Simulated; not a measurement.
# CH2O on ZrC (111), part 2 of 4

This session takes ZrC and sets out to adsorb CH2O from several starts and take the binding apart.

DFT PBE+D3(BJ), scalar-relativistic, plane waves, PAW.

## 3. CH2O, tilted, over a bridge (C-C) site

input.yaml

```yaml
crystal:
  lattice:
    - [6.6085416879, 0.0, 0.0]
    - [-3.3042708439, 5.7231649837, 0.0]
    - [0.0, 0.0, 26.5408146163]
  atoms:
    - { symbol: Zr, position: [0.1666666667, 0.3333333333, 0.3014225493] }
    - { symbol: Zr, position: [0.1666666667, 0.8333333333, 0.3014225493] }
    - { symbol: Zr, position: [0.6666666667, 0.3333333333, 0.3014225493] }
    - { symbol: Zr, position: [0.6666666667, 0.8333333333, 0.3014225493] }
    - { symbol: C, position: [0.3333333333, 0.1666666667, 0.3522485296] }
    - { symbol: C, position: [0.3333333333, 0.6666666667, 0.3522485296] }
    - { symbol: C, position: [0.8333333333, 0.1666666667, 0.3522485296] }
    - { symbol: C, position: [0.8333333333, 0.6666666667, 0.3522485296] }
    - { symbol: Zr, position: [0.5, 0.5, 0.40307451] }
    - { symbol: Zr, position: [0.5, 0.0, 0.40307451] }
    - { symbol: Zr, position: [0.0, 0.5, 0.40307451] }
    - { symbol: Zr, position: [0.0, 0.0, 0.40307451] }
    - { symbol: C, position: [0.6666666667, 0.3333333333, 0.4536750047] }
    - { symbol: C, position: [0.6666666667, 0.8333333333, 0.4536750047] }
    - { symbol: C, position: [0.1666666667, 0.3333333333, 0.4536750047] }
    - { symbol: C, position: [0.1666666667, 0.8333333333, 0.4536750047] }
    - { symbol: Zr, position: [0.8333333333, 0.6666666667, 0.5049602534] }
    - { symbol: Zr, position: [0.8333333333, 0.1666666667, 0.5049602534] }
    - { symbol: Zr, position: [0.3333333333, 0.6666666667, 0.5049602534] }
    - { symbol: Zr, position: [0.3333333333, 0.1666666667, 0.5049602534] }
    - { symbol: C, position: [0.0, 0.5, 0.5487664462] }
    - { symbol: C, position: [0.0, 0.0, 0.5487664462] }
    - { symbol: C, position: [0.5, 0.5, 0.5487664462] }
    - { symbol: C, position: [0.5, 0.0, 0.5487664462] }
    - { symbol: C, position: [0.1961470191, 0.6872395119, 0.6536012088] }
    - { symbol: O, position: [0.3358941816, 0.6840073039, 0.6831255475] }
    - { symbol: H, position: [0.25, 0.75, 0.6154561852] }
    - { symbol: H, position: [0.0180298993, 0.6273437488, 0.6654885606] }
basis:
  ecutwfc: 420
kpoints:
  mp_grid: { grid: [3, 3, 1] }
hamiltonian:
  xc: pbe
  dispersion: d3bj
scf:
  occupations: { method: gaussian, width: 0.1 }
output:
  forces: true
  eigenvalues: true
  write_density: true
  write_potential: true
  elf: true
  volumetric_format: npy
relax:
  adjacent_minimum: "off"
  f_tol: 0.04
  max_steps: 100
  constraints: [{ sites: [0, 1, 2, 3, 4, 5, 6, 7, 8, 9, 10, 11] }]
efield:
  axis: 3
  dipole_correction: true
  ramp_width: 0.04
```

Launch:

```console
> dft run input.yaml --threads 4 --pin off --max-ram 10240MiB --backend cpu --events-out ev --progress --plain --runs-dir out
```

What it wrote:

```text
Warning: RAYON_NUM_THREADS=4 ignored (pool sized by the plan → 4); use --threads N
Engine: dft, aarch64-unknown-linux-gnu
Pseudopotentials: kind: paw
Pseudopotential: Zr, paw, valence charge 12, recommended cutoff 420 eV (normal), Zr.paw
Pseudopotential: C, paw, valence charge 4, recommended cutoff 420 eV (normal), C.paw
Pseudopotential: O, paw, valence charge 6, recommended cutoff 420 eV (normal), O.paw
Pseudopotential: H, paw, valence charge 1, recommended cutoff 420 eV (normal), H.paw
Functional definition: PBE
  parameter kappa = 0.804
  parameter beta = 0.06672455060314922
  exchange = pbe_x(kappa = kappa, mu = beta*pi^2/3)
  correlation = pbe_c(beta = beta)
Crystal: 28 atoms, lattice volume = 1003.821 Å³
Basis set: ecut = 420 eV, 19565 PW (Γ), exchange–correlation on 90×90×360 points (8 copies of the dense FFT grid, shifted against one another)
Bands: 130, of which v1, the nominal top of the filled ones, is band 102 counted from 1 (101 counted from 0)
Symmetry: 1 space group operations
Space group: P1 (ITA 1), of the structure as read, at distance tolerance 1.0e-4 Å
k-points: 5 of 9 (time reversal used)
Non-local potential: Zr, projectors of the file, l = 0: 3, l = 1: 2, l = 2: 2, l = 3: 2
Non-local potential: C, projectors of the file, l = 0: 2, l = 1: 2, l = 2: 1
Non-local potential: O, projectors of the file, l = 0: 2, l = 1: 2, l = 2: 1
Non-local potential: H, projectors of the file, l = 0: 2, l = 1: 1
PAW form: soft (Blöchl's): semilocal exchange-correlation on the pseudo side does not see the compensation charge
PAW one-centre angular grid: Zr, 590 points (default); XC on 64 Gauss nodes
PAW one-centre angular grid: C, 110 points (default); XC on 64 Gauss nodes
PAW one-centre angular grid: O, 110 points (default); XC on 64 Gauss nodes
PAW one-centre angular grid: H, 110 points (default); XC on 64 Gauss nodes
Initial density: superposition of atomic densities (neutral atoms: chi_scale 0, normalization atom), corrected by the library's trained network
Initial wavefunctions: pseudopotential atomic-orbital guess
Functional: x = pbe(κ = 0.804, μ = 0.2195149727645171), c = pbe(β = 0.06672455060314922)
SCF iter   1: F=—  HF=-54070.078982 eV  |F-HF|=—  |Δ(HF+E_count)|=         —  Δρ=5.56e-3  dr2=3.39e0  ethr=1.77e-3  p=-0.373 e·Å  D=-6.73e-2 V/Å  ΔV_dip=1.79 eV  dr2_dipole=1.97e0  V_vac-E_F(+/−)=6.36/4.58 eV  ⟨swp⟩=7.6  Hψ=3073  notcnv=0  defer=15
efield: sawtooth ramp at fractional position 0.9723 (placed from the atoms, in the widest stretch of the axis that holds none; the zero of the levels goes with the place), width 0.0400; the density the first Hamiltonian is built on has a dipole p = -0.373 e·Å; the dipole correction subtracts the counter field D = -6.73e-2 V/Å, which shifts the + side's vacuum level by +1.79 eV against the − side's; the planar-averaged density in the ramp window peaks in size at 3.2e-5 e/Å³
preconditioner: auto → LDOS  [metal: Δε(μ)=0.002 eV  Ē_g=6.319 eV  σ=0.100 eV  W_gap=0.01  n_scr=148 (ndim 8)  ℏωp=12.1 eV  f_vac=0.569  D(μ)=34.65/eV (n_scr^D=278)  β→1.0]
SCF iter   2: F=—  HF=-54069.987386 eV  |F-HF|=—  |Δ(HF+E_count)|=   9.16e-2  Δρ=3.99e-3  dr2=3.01e-1  ethr=1.66e-3  p=-0.481 e·Å  D=-8.68e-2 V/Å  ΔV_dip=2.30 eV  dr2_dipole=1.61e-2  V_vac-E_F(+/−)=6.77/4.47 eV  ⟨swp⟩=1.0  Hψ=750  notcnv=0  defer=32
SCF iter   3: F=—  HF=-54069.985299 eV  |F-HF|=—  |Δ(HF+E_count)|=   2.09e-3  Δρ=1.13e-3  dr2=3.11e-2  ethr=1.48e-4  p=-0.478 e·Å  D=-8.62e-2 V/Å  ΔV_dip=2.29 eV  dr2_dipole=1.07e-2  V_vac-E_F(+/−)=6.71/4.43 eV  ⟨swp⟩=2.0  Hψ=754  notcnv=0  defer=49
SCF iter   4: F=—  HF=-54069.989565 eV  |F-HF|=—  |Δ(HF+E_count)|=   4.27e-3  Δρ=5.01e-4  dr2=4.82e-3  ethr=1.52e-5  p=-0.486 e·Å  D=-8.76e-2 V/Å  ΔV_dip=2.33 eV  dr2_dipole=1.93e-4  V_vac-E_F(+/−)=6.73/4.40 eV  ⟨swp⟩=2.0  Hψ=930  notcnv=0  defer=39
SCF iter   5: F=—  HF=-54069.990873 eV  |F-HF|=—  |Δ(HF+E_count)|=   1.31e-3  Δρ=2.84e-4  dr2=1.39e-3  ethr=2.36e-6  p=-0.490 e·Å  D=-8.84e-2 V/Å  ΔV_dip=2.35 eV  dr2_dipole=2.76e-7  V_vac-E_F(+/−)=6.73/4.38 eV  ⟨swp⟩=2.2  Hψ=836  notcnv=0  defer=39
SCF iter   6: F=—  HF=-54069.991023 eV  |F-HF|=—  |Δ(HF+E_count)|=   1.51e-4  Δρ=1.38e-4  dr2=3.40e-4  ethr=6.84e-7  p=-0.492 e·Å  D=-8.87e-2 V/Å  ΔV_dip=2.35 eV  dr2_dipole=4.17e-7  V_vac-E_F(+/−)=6.73/4.37 eV  ⟨swp⟩=2.0  Hψ=797  notcnv=0  defer=39
SCF iter   7: F=—  HF=-54069.991028 eV  |F-HF|=—  |Δ(HF+E_count)|=   5.04e-6  Δρ=5.66e-5  dr2=4.21e-5  ethr=1.67e-7  p=-0.492 e·Å  D=-8.88e-2 V/Å  ΔV_dip=2.36 eV  dr2_dipole=5.55e-7  V_vac-E_F(+/−)=6.73/4.37 eV  ⟨swp⟩=2.8  Hψ=832  notcnv=0  defer=39
SCF iter   8: F=-54069.991061 eV  HF=-54069.991063 eV  |F-HF|=1.92e-6  |Δ(HF+E_count)|=   3.49e-5  Δρ=1.92e-5  dr2=7.66e-6  ethr=1.96e-8  p=-0.492 e·Å  D=-8.87e-2 V/Å  ΔV_dip=2.35 eV  dr2_dipole=2.39e-7  V_vac-E_F(+/−)=6.73/4.37 eV  ⟨swp⟩=32.8  Hψ=7232  notcnv=0
SCF 1 converged in 8 iterations: F = -54069.991061 eV  dr2 = 7.66e-6
  Residual-converged pass: ⟨swp⟩=1.0  Hψ=670  notcnv=0  max |occ|·‖R‖ = 7.0e-9 eV (tolerance 1.0e-8 eV)  dr2=7.66e-6  dr2_onsite=6.58e-8  max |Δocc| = 1.6e-10
relax step   1: F+E_penalty+E_count = -54069.99106128 eV  Δ(F+E_penalty+E_count) = +0.000e0 eV  max|allowed force component| = 1.671e0 eV/Å  Δτ_max = 0.0000 Å  (8 SCF iters, dr2 threshold 4.00e-5 eV, accepted)
[... from here on, the SCF cycles and remarks between the steps are left out, and one step in 5 is shown ...]
relax step   2: F+E_penalty+E_count = -54069.75769025 eV  Δ(F+E_penalty+E_count) = +2.334e-1 eV  max|allowed force component| = 2.991e0 eV/Å  Δτ_max = 0.1944 Å  (6 SCF iters, dr2 threshold 1.00e-4 eV, rejected (line search))
relax step   5: F+E_penalty+E_count = -54070.04053439 eV  Δ(F+E_penalty+E_count) = -3.104e-2 eV  max|allowed force component| = 1.415e0 eV/Å  Δτ_max = 0.0975 Å  (6 SCF iters, dr2 threshold 1.00e-4 eV, accepted)
relax step  10: F+E_penalty+E_count = -54070.37508862 eV  Δ(F+E_penalty+E_count) = -1.004e-1 eV  max|allowed force component| = 1.545e0 eV/Å  Δτ_max = 0.1923 Å  (7 SCF iters, dr2 threshold 1.00e-4 eV, accepted)
relax step  15: F+E_penalty+E_count = -54071.29110108 eV  Δ(F+E_penalty+E_count) = -1.605e-1 eV  max|allowed force component| = 7.162e-1 eV/Å  Δτ_max = 0.1914 Å  (6 SCF iters, dr2 threshold 1.00e-4 eV, accepted)
relax step  20: F+E_penalty+E_count = -54072.91309616 eV  Δ(F+E_penalty+E_count) = -3.940e-1 eV  max|allowed force component| = 2.224e0 eV/Å  Δτ_max = 0.1950 Å  (6 SCF iters, dr2 threshold 1.00e-4 eV, accepted)
relax step  25: F+E_penalty+E_count = -54073.87623458 eV  Δ(F+E_penalty+E_count) = -5.668e-2 eV  max|allowed force component| = 4.112e-1 eV/Å  Δτ_max = 0.1460 Å  (6 SCF iters, dr2 threshold 4.73e-5 eV, accepted)
relax step  30: F+E_penalty+E_count = -54074.12706230 eV  Δ(F+E_penalty+E_count) = -7.452e-2 eV  max|allowed force component| = 7.118e-1 eV/Å  Δτ_max = 0.1942 Å  (6 SCF iters, dr2 threshold 1.00e-4 eV, accepted)
relax step  35: F+E_penalty+E_count = -54074.53660290 eV  Δ(F+E_penalty+E_count) = -1.350e-1 eV  max|allowed force component| = 2.506e0 eV/Å  Δτ_max = 0.1854 Å  (6 SCF iters, dr2 threshold 1.00e-4 eV, accepted)
relax step  40: F+E_penalty+E_count = -54076.77986803 eV  Δ(F+E_penalty+E_count) = -2.315e-1 eV  max|allowed force component| = 3.091e0 eV/Å  Δτ_max = 0.1930 Å  (6 SCF iters, dr2 threshold 1.00e-4 eV, accepted)
relax step  45: F+E_penalty+E_count = -54077.30422045 eV  Δ(F+E_penalty+E_count) = +1.325e-2 eV  max|allowed force component| = 3.197e-1 eV/Å  Δτ_max = 0.2000 Å  (8 SCF iters, dr2 threshold 2.79e-6 eV, rejected (line search))
relax step  50: F+E_penalty+E_count = -54077.34709455 eV  Δ(F+E_penalty+E_count) = -2.279e-3 eV  max|allowed force component| = 4.807e-1 eV/Å  Δτ_max = 0.1453 Å  (6 SCF iters, dr2 threshold 3.19e-5 eV, accepted)
relax step  55: F+E_penalty+E_count = -54077.35924722 eV  Δ(F+E_penalty+E_count) = +8.112e-4 eV  max|allowed force component| = 4.102e-1 eV/Å  Δτ_max = 0.1972 Å  (8 SCF iters, rejected (line search))
relax step  60: F+E_penalty+E_count = -54077.36507833 eV  Δ(F+E_penalty+E_count) = -9.207e-4 eV  max|allowed force component| = 2.201e-1 eV/Å  Δτ_max = 0.0648 Å  (4 SCF iters, dr2 threshold 3.59e-5 eV, accepted)
relax step  65: F+E_penalty+E_count = -54077.36860360 eV  Δ(F+E_penalty+E_count) = -2.637e-4 eV  max|allowed force component| = 2.470e-2 eV/Å  Δτ_max = 0.0231 Å  (4 SCF iters, dr2 threshold 7.43e-6 eV, accepted)
relax step  66: F+E_penalty+E_count = -54077.36860745 eV  Δ(F+E_penalty+E_count) = -3.849e-6 eV  max|allowed force component| = 2.507e-2 eV/Å  Δτ_max = 0.0000 Å  (4 SCF iters, accepted)
WARN: The output density's exchange-correlation potential varies sharply where the density is thin. Do not read a vacuum level from v_tot or v_xc, or from such a field of the output density. On a cell that repeats whose density bears no net charge and no dipole along the vacuum's axis use v_es (v_loc + v_h of the components); under efield.dipole_correction with no amplitude use v_es + v_field, which holds any external_charges[].barrier, or the levels of the report's work_function block, which leave it out; under a non-zero efield.amplitude the vacuum is tilted and has no level; on a cell that repeats and bears such a dipole with no correction it is tilted too, and efield.dipole_correction with no amplitude gives each side of its ramp a level where efield: is served; in a cell that repeats whose density bears a net charge (total_charge, or a fill off its count) it is curved and has none; of a slab under crystal.periodic whose density bears no net charge use v_es, which has a level on each side, short of where the two are joined; of another it falls or rises all the way out and has none; of a slab beside external_charges read slab_vacuum_level instead, which it has where they leave it neutral. The grid or the basis barely resolves most such structure, and the values can differ between equally converged runs; as a rule a tighter scf.convergence.dr2_threshold does not remove it. Where the density itself ripples (under the LDA too) a higher basis.ecutwfc lessens it. The files hold the spikes' plane waves up to the density's cutoff. Files: v_tot_of_output_density and the like, and their columns of v_z.tsv (output.write_potential); v_xc_of_output_density and the like, and their columns of v_comp_z.tsv (output.write_potential_components). Measured: with its Gaussian average of σ = 0.25 Å subtracted twice, the exchange-correlation potential is over 0.1 eV at 150 of the grid points where the equally averaged density (valence and model cores) is under 1e-3 e/Å³, and 0.232 eV at the most among them, at an averaged density of 8.7e-4 e/Å³. The input density's (outcome.potential() and, of a run that writes arrays, v_tot and v_xc) is over 0.1 eV, so measured, at 148 points of its own thin density, 0.232 eV at the most. See output.write_potential in the manual, Limitations
SCF converged after 4 iterations
Free energy (F): -54077.368607 eV
Harris-Foulkes:  -54077.368607 eV  (|F-HF|=1.45e-8)
Internal energy: -54077.271798 eV  (E = F + TS)
E sigma→0 (E₀):  -54077.320203 eV
Entropy (-TS):   -0.096809 eV (-3.457 meV/atom)
Fermi energy:    1.178314 eV
Dipole field:    D = -0.067902 V/Å  (p = -0.376684 e·Å, saw-weighted, corrected)
Work function:   Φ+ = 6.2634 eV   Φ− = 4.4612 eV
Levels:          The Fermi level and band energies are counted from a zero that moves with the ramp; work functions are not
--- Per-component energies (eV) ---
  E_band       = -3305.766388
  E_kinetic    = 5351.394050
  E_local      = -204176.435598  (includes V_loc(G=0)·N_el)
  E_nonlocal   = 1346.381604
  E_hartree    = 99229.429660
  E_xc         = -2661.983797
  E_vxc        = -3189.514970  (∫ρ·V_xc dr)
  E_paw        = -36885.470924  (= ΣΔE_a)
  E_vpaw       = -1072.646929  (= ΣTr[D̂ρ^β])
  E_aug_tail   = 0.000226  (compensation charges beyond the density's cutoff)
  E_efield     = 0.012789  (sawtooth field / dipole correction)
  E_vefield    = -23.829864  (∫n·V_field dr)
  E_ewald      = 83726.747811
  E_disp       = -7.347618  (pairwise vdW)
  E_smearing   = -0.096809  (= −TS)
  E_closure    = 0.000000  (closes the sum)
  Σ components = -54077.368607   (vs F -54077.368607, Δ=0.00e0)
--- Forces (eV/Å), atoms counted from 1 ---
  atom   1  Zr    -0.03589539     0.10170742     1.57994138
  atom   2  Zr     0.06337482    -0.08741262     1.59062372
  atom   3  Zr    -0.03456593    -0.01199875     1.40610156
  atom   4  Zr    -0.04223224    -0.02734692     1.59788864
  atom   5  C     -0.08174332    -0.04360514    -1.77830765
  atom   6  C      0.05039594     0.03650266    -1.94409834
  atom   7  C      0.18292847    -0.18120437    -1.72854175
  atom   8  C     -0.04398184     0.24921910    -1.73890888
  atom   9  Zr     0.05133344     0.04939817     0.24943641
  atom  10  Zr     0.07192775     0.01506400     0.25609475
  atom  11  Zr    -0.03354313    -0.02306341     0.36819325
  atom  12  Zr    -0.14913195    -0.07801459     0.15502371
  atom  13  C      0.00008471    -0.00088800     0.00276102
  atom  14  C      0.00563793     0.00203283     0.00199951
  atom  15  C     -0.00123293    -0.00176074     0.00131700
  atom  16  C      0.00345580     0.00518067    -0.00032458
  atom  17  Zr    -0.00378955    -0.01385157     0.00166933
  atom  18  Zr     0.00619631     0.01531795    -0.00250742
  atom  19  Zr    -0.02374137    -0.01777407    -0.00230534
  atom  20  Zr    -0.00595818    -0.00584891     0.00038535
  atom  21  C      0.00267067    -0.00407984     0.02009381
  atom  22  C      0.00867637     0.00635113    -0.00339004
  atom  23  C      0.00495481     0.00959531     0.00403820
  atom  24  C      0.00074703     0.00800012    -0.00135418
  atom  25  C     -0.00355241     0.00112232    -0.00331035
  atom  26  O      0.00526167     0.00145066    -0.02506572
  atom  27  H     -0.00042003     0.00006450     0.00180758
  atom  28  H      0.00216913    -0.00415707    -0.00913173
  max |Σ_I F_I| component: 1.29e-4 eV/Å
--- Band table (eV; the first three rows and the last of 5) ---
[... 4 lines left out ...]
--- Relaxed structure (66 steps of the walk, 60 accepted, 0 SCFs on fresh bases) ---
  F+E_penalty+E_count = -54077.36860745 eV   max|allowed force component| = 2.507e-2 eV/Å
  atoms:
    - { symbol: Zr, position: [0.16666666670000002, 0.3333333333, 0.3014225493] }
    - { symbol: Zr, position: [0.16666666670000005, 0.8333333333000001, 0.3014225493] }
    - { symbol: Zr, position: [0.6666666667, 0.3333333333, 0.3014225493] }
    - { symbol: Zr, position: [0.6666666667000001, 0.8333333333000001, 0.3014225493] }
    - { symbol: C, position: [0.3333333332999999, 0.16666666670000002, 0.3522485296] }
    - { symbol: C, position: [0.3333333333, 0.6666666667, 0.3522485296] }
    - { symbol: C, position: [0.8333333333000001, 0.16666666670000002, 0.3522485296] }
    - { symbol: C, position: [0.8333333333000001, 0.6666666667, 0.3522485296] }
    - { symbol: Zr, position: [0.5, 0.5, 0.40307451] }
    - { symbol: Zr, position: [0.5, 0.0, 0.40307451] }
    - { symbol: Zr, position: [2.7755575615628914e-17, 0.5, 0.40307451] }
    - { symbol: Zr, position: [0.0, 0.0, 0.40307451] }
    - { symbol: C, position: [0.6690303191668963, 0.3345580538433512, 0.4514498839307538] }
    - { symbol: C, position: [0.663418312545013, 0.8318548143339026, 0.45227734816448834] }
    - { symbol: C, position: [0.1694858558826321, 0.34086825361230205, 0.45277379852418964] }
    - { symbol: C, position: [0.16840178756677676, 0.8276364189330264, 0.4528698984576962] }
    - { symbol: Zr, position: [0.8302420076179349, 0.667310043320727, 0.5059880032503403] }
    - { symbol: Zr, position: [0.8284116310755307, 0.16169691568089894, 0.506048426970541] }
    - { symbol: Zr, position: [0.3290059072545799, 0.6641517927348726, 0.5054805082765567] }
    - { symbol: Zr, position: [0.34143730083542634, 0.17133075244654877, 0.5051780466830949] }
    - { symbol: C, position: [-0.00038693482480822716, 0.49981820237789315, 0.5523264556623807] }
    - { symbol: C, position: [0.00935742109426615, 0.004816033263550374, 0.5401612612085409] }
    - { symbol: C, position: [0.5009616411619024, 0.49694063531863025, 0.5507944486118975] }
    - { symbol: C, position: [0.5011452959669406, 0.0028305089640745444, 0.5505975054194381] }
    - { symbol: C, position: [-0.037457042706284666, 0.47946615356644257, 0.600888405097338] }
    - { symbol: O, position: [-0.06819301018858054, 0.46286305769617975, 0.6446539788353967] }
    - { symbol: H, position: [0.4525777398042363, 0.9264985945761649, 0.5886842004004972] }
    - { symbol: H, position: [-0.532784149053861, 0.5328846682247914, 0.5895453826293922] }
```

Run time: 33 min. Hardware: 4 threads of Arm Neoverse V1, shared host; peak memory 3 GiB.

Relaxation path:

```csv
step,energy from step 1 (eV/cell),largest force component (eV/Å)
1,0.0000,1.6705
2,0.2334,2.9906
3,0.0490,2.0530
4,-0.0184,1.4652
5,-0.0495,1.4145
6,-0.0907,1.2185
7,-0.1507,0.7165
8,-0.1960,1.5720
9,-0.2836,1.6667
10,-0.3840,1.5446
11,-0.5792,1.5871
12,-0.8164,0.8162
13,-0.9845,1.2726
14,-1.1396,0.9324
15,-1.3000,0.7162
16,-1.5013,1.1290
17,-1.8117,1.6451
18,-2.2076,2.0952
19,-2.5281,2.2139
20,-2.9220,2.2240
21,-3.4851,2.6795
22,-3.4406,4.3970
23,-3.7410,0.9420
24,-3.8285,0.6183
25,-3.8852,0.4112
26,-3.9125,0.6780
27,-3.9725,0.3263
28,-4.0136,0.4727
29,-4.0615,0.6219
30,-4.1360,0.7118
31,-4.1984,1.2826
32,-4.2600,1.5069
33,-4.3239,2.7017
34,-4.4105,2.4426
35,-4.5455,2.5060
36,-4.7510,2.8038
37,-5.1283,3.0271
38,-5.7895,2.8737
39,-6.5573,2.4231
40,-6.7888,3.0913
41,-7.0940,1.0832
42,-7.2120,0.8053
43,-7.2838,0.6058
44,-7.3264,0.1789
45,-7.3132,0.3197
46,-7.3420,0.0773
47,-7.3454,0.0609
48,-7.3507,0.1757
49,-7.3538,0.1787
50,-7.3560,0.4807
51,-7.3601,0.2627
52,-7.3623,0.1233
53,-7.3666,0.0700
54,-7.3690,0.0496
55,-7.3682,0.4102
56,-7.3526,0.4639
57,-7.3705,0.0299
58,-7.3725,0.1268
59,-7.3731,0.1894
60,-7.3740,0.2201
61,-7.3753,0.1634
62,-7.3764,0.1085
63,-7.3769,0.1891
64,-7.3773,0.1277
65,-7.3775,0.0247
66,-7.3775,0.0251
```

Step 1 is the start. Steps 2, 3, 22, 45, 55, 56 were tried and not accepted.

This gives work function 6.26 eV (top face), 4.46 eV (bottom face); dipole along +c -0.377 e·Å per cell.

Density in a lattice plane of the grid's cell (edges 6.61 and 26.54 Å, at 0.479 of the third edge), which holds Zr and C and O.

Values in e/Å³, 12 rows by 6 columns:
```
0.00 0.00 0.00 0.00 0.00 0.00
0.00 0.00 0.00 0.00 0.00 0.00
0.00 0.00 0.00 0.00 0.00 0.00
1.06 0.01 0.00 0.00 0.00 0.38
2.11 0.10 0.17 0.89 0.07 0.33
0.16 0.30 0.26 0.18 0.28 0.23
3.95 0.33 0.46 3.94 0.33 0.46
0.13 0.32 0.27 0.13 0.32 0.27
0.06 0.06 0.06 0.06 0.06 0.06
0.00 0.00 0.00 0.00 0.00 0.00
0.00 0.00 0.00 0.00 0.00 0.00
0.00 0.00 0.00 0.00 0.00 0.00
```
Columns run along the first of these edges and rows up along the second, over one cell in 6 and 12 even steps from the bottom left corner. Atoms in the plane (fractional): Zr at (0.50, 0.40), Zr at (0.00, 0.40), C at (1.00, 0.55), C at (0.50, 0.55), C at (0.96, 0.60), O at (0.93, 0.64).

ELF in the same plane.

Ten even steps from ' ' (0.00) to '@' (0.94):
```
            
            
            
            
            
::        ..
%%..      %%
::..**@@  ++
..++++  ****
::....--....
..####..##**
::..::::..::
..++==..++==
====--====--
%%..::%%..::
==..::==::::
            
            
            
            
```
Columns run along the first of these edges and rows up along the second, over one cell in 6 and 20 even steps from the bottom left corner. Atoms in the plane (fractional): Zr at (0.50, 0.40), Zr at (0.00, 0.40), C at (1.00, 0.55), C at (0.50, 0.55), C at (0.96, 0.60), O at (0.93, 0.64).

Both are smooth fields of the valence electrons: close to the nuclei they are not physical.

Outside the cores ELF peaks at 1.00 at H; 0.88 beside O, off the lines to its neighbours, 0.6 Å from O; 0.88 on the C–C line, 0.6 Å from C.

[end of part 2 of 4]
